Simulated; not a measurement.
# Ni (P6_3/mmc): comparison of magnetic orders from a Python script

Which magnetic order of Ni (P6_3/mmc) lies lowest among those tried? Wanted for Ni (P6_3/mmc): a comparison of magnetic orders.

This is Ni in the hcp structure; at room conditions it is fcc.

Program: the Python package of the program. Level of theory: DFT PBEsol, plane waves, PAW. These are calculated values, not measurements.

## 1. The system

It takes space group P6_3/mmc (No. 194, hexagonal). The conventional cell has a = 2.448 Å, b = 2.448 Å, c = 4.073 Å, α = 90.00°, β = 90.00°, γ = 120.00°. Around Ni (site symmetry -6m2) lie 12 Ni at 2.45 to 2.48 Å.

No structure file is read: the coordinates are typed or built in the script.

## 2. The script

Input file ni.py:

```python
"""Magnetic orders of Ni compared."""

import warnings

import dft
import numpy as np

SETTINGS = {
    "functional": "pbesol",
    "cutoff_ev": 510,
    "kmesh": (15, 15, 8),
    "sigma": 0.1,
}


def count_gap(report):
    # lowest empty less highest filled band, counting bands; zero where they overlap
    return max(report.get("gap_by_band_count_ev") or 0.0, 0.0)

CELL = [
    [2.448023, 0.0, 0.0],
    [-1.224011, 2.12005, 0.0],
    [0.0, 0.0, 4.072808],
]
ATOMS = [
    ("Ni", [1 / 3, 2 / 3, 0.25]),
    ("Ni", [2 / 3, 1 / 3, 0.75]),
]


def ordered(moments):
    crystal = dft.Crystal(lattice=dft.Lattice.of(CELL))
    for (symbol, position), moment in zip(ATOMS, moments):
        crystal = crystal.atom(symbol, position, moment=moment or None)
    return crystal


def main() -> None:
    warnings.simplefilter("ignore", dft.DeckWarning)

    # starting moments in muB, one an atom
    orders = {
        "FM": [1.2, 1.2],
        "AFM": [1.2, -1.2],
    }

    rows = []
    for label, moments in orders.items():
        calculation = ordered(moments).calculation()
        calculation = calculation.functional(SETTINGS["functional"])
        calculation = calculation.basis(SETTINGS["cutoff_ev"])
        calculation = calculation.kpoints(*SETTINGS["kmesh"])
        calculation = calculation.occupations(dft.OccupationsMethod.FERMI_DIRAC, width=SETTINGS["sigma"])
        calculation = calculation.spin("collinear")
        calculation = calculation.band_table()
        report = calculation.run().report
        rows.append((label, report["free_energy_ev"], report["magnetization_mub"], report["absolute_magnetization_mub"], max(abs(m) for m in report["site_moments_mub"]), count_gap(report)))
        print(label, "site moments:", [round(m, 2) for m in report["site_moments_mub"]])

    lowest = min(row[1] for row in rows)
    rows = [(row[0], 1000 * (row[1] - lowest) / 2, *row[2:]) for row in sorted(rows, key=lambda row: row[1])]
    lines = [",".join(["order", "meV/magnetic atom", "net muB", "absolute muB", "largest site muB", "gap by band count eV"])] + [",".join(f"{v:.4f}" if isinstance(v, float) else str(v) for v in row) for row in rows]
    print("\n".join(lines))
    with open("orders.csv", "w") as handle:
        handle.write("\n".join(lines) + "\n")
    print("lowest of these starts:", rows[0][0])


if __name__ == "__main__":
    main()
```

## 3. Launch

Run with:

```bash
> python ni.py
```

What it wrote:

```text
FM site moments: [0.67, 0.67]
RunWarning: the starting moments were not kept: 1 of 2 ended reversed and 1 kept their direction, counting a site from 0.1 of the cell's largest site moment. The largest reversed, site 1 (counted from 0, in the order of the report's site_moments_mub), started with -1.2 μB and closes at +6.7e-1 μB in its sphere. The [...]
AFM site moments: [0.67, 0.67]
order,meV/magnetic atom,net muB,absolute muB,largest site muB,gap by band count eV
FM,0.0000,1.2682,1.4227,0.6680,0.0000
AFM,0.0000,1.2682,1.4227,0.6680,0.0000
lowest of these starts: FM
```

(Warnings from the package without file and line, shortened.)

It took 51 s on 1 thread of Arm Neoverse V1, shared host; peak memory 0.55 GiB.

## 4. The runs side by side

From the records of these 2 runs:

```
run  order  energy from run 1 (meV/atom)  moment (μB/cell)  SCF cycles  CPU time (s)
  1     FM                          0.00              1.27          12            14
  2    AFM                          0.00              1.27          15            36
```

Energies are free energies F = E - TS of the smeared occupations. 

## 5. Summary of results

| quantity | value |
| --- | --- |
| runs compared | 2 |
| lowest | run 1 (FM) |
| next above it by | 0.0 meV/atom |

In words: Of those tried, run 1 (FM) is lowest; run 2 (AFM) lies 0.0 meV/atom above it: both runs ended in the same state, so the other start was lost. Caveats:
- The SCF didn't keep the moments it started from (some shrank, vanished or turned); what is printed is the state reached.
- This isn't the structure that Ni takes at ambient conditions.
- Each row is the state reached from that start at the given structure, not necessarily the lowest of its order; other orders weren't tried. The starting moments were not kept in at least one run, so it stands on a weaker or other magnetic state than the one typed. Whether this is the phase that is stable at ambient conditions was not tested.
